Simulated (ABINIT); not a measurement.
Wanted: the native input for an ABINIT 10.8.3 (patched build) run.

```
Task                        : relaxation of cell and atoms
Functional                  : PBEsol
Potentials or basis         : PseudoDojo NC SR PBEsol v0.4.1 standard
Cutoff                      : 1116 eV
k mesh                      : 5 × 5 × 4
Occupations                 : fermi-dirac, width 0.05 eV
Spin                        : no spin polarisation
Cell freedom (optcell)      : 2
Cutoff smearing ecutsm (Ha) : 0.5
Optimiser (ionmov)          : 2
Force stop (Ha/bohr)        : 0.0002
```

The system is HfMoC2.

```
CELL_PARAMETERS angstrom
3.19142 0.00000 0.00000
0.00000 3.19142 0.00000
0.00000 0.00000 4.48516
ATOMIC_POSITIONS crystal
Hf 0.00000 0.00000 0.00000
Mo 0.50000 0.50000 0.50000
C 0.50000 0.50000 0.00000
C 0.00000 0.00000 0.50000
```

The cell comes from a database or a generator and needn't be the stable form of this composition.

These files were run (other wordings do the same):

run.abi

```
# Pseudopotentials
pp_dirpath "./"
pseudos "Hf.upf, Mo.upf, C.upf"

# Structure
acell 3*1.0
rprim
     6.0309154178     0.0000000000     0.0000000000
     0.0000000000     6.0309154178     0.0000000000
     0.0000000000     0.0000000000     8.4757315840
ntypat 3
znucl 72 42 6
natom 4
typat 1 2 3 3
xred
     0.0000000000     0.0000000000     0.0000000000
     0.5000000000     0.5000000000     0.5000000000
     0.5000000000     0.5000000000     0.0000000000
     0.0000000000     0.0000000000     0.5000000000
chkprim 0
chksymtnons 0
tolsym 1.0e-6

# Plane-wave basis
ecut 1115.666836 eV

# k points
kptopt 1
ngkpt 5 5 4
nshiftk 1
shiftk 0.0 0.0 0.0

# Exchange and correlation
ixc -116133

# Bands and occupations
nband 21
occopt 3
tsmear 0.05 eV

# SCF cycle
nstep 100
tolvrs 1.0e-10

# Output
iomode 3
prtwf 0
prtden 0
prteig 0
prtebands 0
enunit 2

# Relaxation
ionmov 2
ntime 60
tolmxf 0.0002
optcell 2
dilatmx 1.08
ecutsm 0.5
```

Potentials or basis: PseudoDojo NC SR PBEsol v0.4.1 standard.

Launch:

```console
$ abinit run.abi > log 2>&1
```

It gave:

The relaxed volume is 11.10 Å³/atom. The relaxed cell is a = 3.148 Å, b = 3.148 Å, c = 4.480 Å, α = 90.00°, β = 90.00°, γ = 90.00°, the space group after relaxing (to 0.05 Å) is P4/mmm (No. 123) and the energy gained by relaxing is 10.2 meV/atom. The ionic steps are 5, the pressure after relaxing is 0.0 GPa and the band gap on the k mesh is none (metal or under the smearing width). The valence electrons inside the program's atomic spheres are Hf 8.53; Mo 10.46; C 4.02, 3.94.

Caveat: the k mesh is coarse (spacing up to 0.39 Å⁻¹), so the values aren't converged.

Run time: 18 min on 1 thread of Intel(R) Xeon(R) Platinum 8259CL CPU @ 2.50GHz (Skylake/Cascade Lake), with other jobs on the host, peak memory 0.1 GiB.
